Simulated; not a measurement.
# LuBi3 (Pm-3m): displacement scan with seeded SCF runs, by script

A script is to give a displacement scan with seeded SCF runs; the system is LuBi3 (Pm-3m).

All numbers are computed with an electronic-structure code through its Python package. Level of theory: DFT r2SCAN, plane waves, PAW.

## (1) Starting point

The structure is cubic, space group Pm-3m (No. 221). Conventional cell: a = 4.940 Å, b = 4.940 Å, c = 4.940 Å, α = 90.00°, β = 90.00°, γ = 90.00°. Lu (site symmetry m-3m) has 12 Bi at 3.49 Å as nearest neighbours. Around Bi (site symmetry 4/mmm) lie 4 Lu at 3.49 Å and 8 Bi at 3.49 Å.

No structure file is read: the coordinates are typed or built in the script.

## (2) Script

Contents of walk.py:

```python
"""Move one atom of LuBi3 step by step, each SCF seeded by the last."""

import dft as az
import numpy as np

XC = "r2scan"
FILLING = "fermi_dirac"


def main() -> None:
    xtal = (
        az.Lattice.of((4.940447, 0.0, 0.0), (0.0, 4.940447, 0.0), (0.0, 0.0, 4.940447))
        .atom("Lu", (0.0, 0.0, 0.0))
        .atom("Bi", (0.0, 0.5, 0.5))
        .atom("Bi", (0.5, 0.5, 0.0))
        .atom("Bi", (0.5, 0.0, 0.5))
    )

    start = np.array(xtal.resolved().sites[0].position)
    previous, rows = None, []
    for step in range(5):
        target = start + step * 0.015 * np.eye(3)[0]
        setup = xtal.move(0, to=target).calculation()
        setup = setup.functional(XC)
        setup = setup.kpoints(4)
        setup = setup.pseudopotentials("paw")
        setup = setup.occupations(FILLING)
        setup = setup.forces()
        session = setup.session()
        if previous is not None:
            session.seed_next_step(previous)
        previous = session.plan(retain="wavefunctions").execute()
        rep = previous.report
        rows.append((step, rep["lagrangian_ev"], float(np.linalg.norm(rep["forces_ev_ang"][0])), rep["n_iterations"], rep["n_symmetry_ops"]))
    rows = [(row[0], 1000 * (row[1] - rows[0][1]), *row[2:]) for row in rows]
    print("          step          dE meV  force on it eV/A      iterations      operations")
    for row in rows:
        print(f"{str(row[0]):>14s}  {row[1]:14.3f}  {row[2]:16.4f}  {row[3]:14d}  {row[4]:14d}")


if __name__ == "__main__":
    main()
```

## (3) The input behind the calls

The package turns the script's settings into the engine's input (first run):

```yaml
crystal:
  lattice:
    - [4.940447, 0.0, 0.0]
    - [0.0, 4.940447, 0.0]
    - [0.0, 0.0, 4.940447]
  atoms:
    - { symbol: Lu, position: [0.0, 0.0, 0.0] }
    - { symbol: Bi, position: [0.0, 0.5, 0.5] }
    - { symbol: Bi, position: [0.5, 0.5, 0.0] }
    - { symbol: Bi, position: [0.5, 0.0, 0.5] }
kpoints:
  mp_grid:
    grid: [4, 4, 4]
hamiltonian:
  xc: r2scan
  pseudopotentials:
    kind: paw
scf:
  occupations:
    method: fermi_dirac
output:
  forces: true
```

## (4) The run

The run is started by

```sh
$ python walk.py
```

What it wrote:

```text
DeckWarning: basis.ecutwfc = 500 eV, auto-derived from the records' recommended cutoffs: set by Lu (their level for a meta-GGA)
          step          dE meV  force on it eV/A      iterations      operations
             0           0.000            0.0000               9              48
             1           2.537            0.0683               9               8
             2          10.026            0.1331               9               8
             3          22.225            0.1972               9               8
             4          39.756            0.2823               9               8
```

(Warnings from the package without file and line.)

Wall time 60 s (1 thread of Intel Xeon Platinum 8559C (Emerald Rapids), shared host); peak memory 0.78 GiB.

## (5) What changed from run to run

The engine's inputs for some of the other runs:

Run 2, against run 1:

```diff
@@ -7 +7 @@
-    - { symbol: Lu, position: [0.0, 0.0, 0.0] }
+    - { symbol: Lu, position: [0.015, 0.0, 0.0] }
```

Run 4, against run 1:

```diff
@@ -7 +7 @@
-    - { symbol: Lu, position: [0.0, 0.0, 0.0] }
+    - { symbol: Lu, position: [0.045, 0.0, 0.0] }
```

Run 5, against run 1:

```diff
@@ -7 +7 @@
-    - { symbol: Lu, position: [0.0, 0.0, 0.0] }
+    - { symbol: Lu, position: [0.06, 0.0, 0.0] }
```

Lines on the test bed's own set-up are left out of the output.

## (6) Run by run

The 5 runs, in the order started:

```csv
run,shift of atom 1 from run 1 (Å),energy from run 1 (meV/atom),SCF cycles,CPU time (s)
1,0.000,0.00,9,5.5
2,0.074,0.63,9,13
3,0.148,2.51,9,13
4,0.222,5.56,9,14
5,0.296,9.94,9,13
```

Energies are free energies F = E - TS of the smeared occupations. 

## (7) Summary of results

```
                                    quantity          value
                               runs compared              5
                             range of energy  9.94 meV/atom
lowest point, shift of atom 1 from run 1 (Å)          0.000
```

The lowest point is at the first value of the scan; the highest lies 9.9 meV/atom above it. Reading the output:
- For a metal this k-point mesh is coarse: on a finer one energies can move by several to tens of meV an atom and pressures by half a GPa or more, differences at one mesh by less.
- Spin-orbit coupling, which matters for elements this heavy, is left out.
- The structure comes from a database of computed cells and needn't be a stable or known phase.
- The first step keeps the crystal's symmetry; the moved atom lowers it.
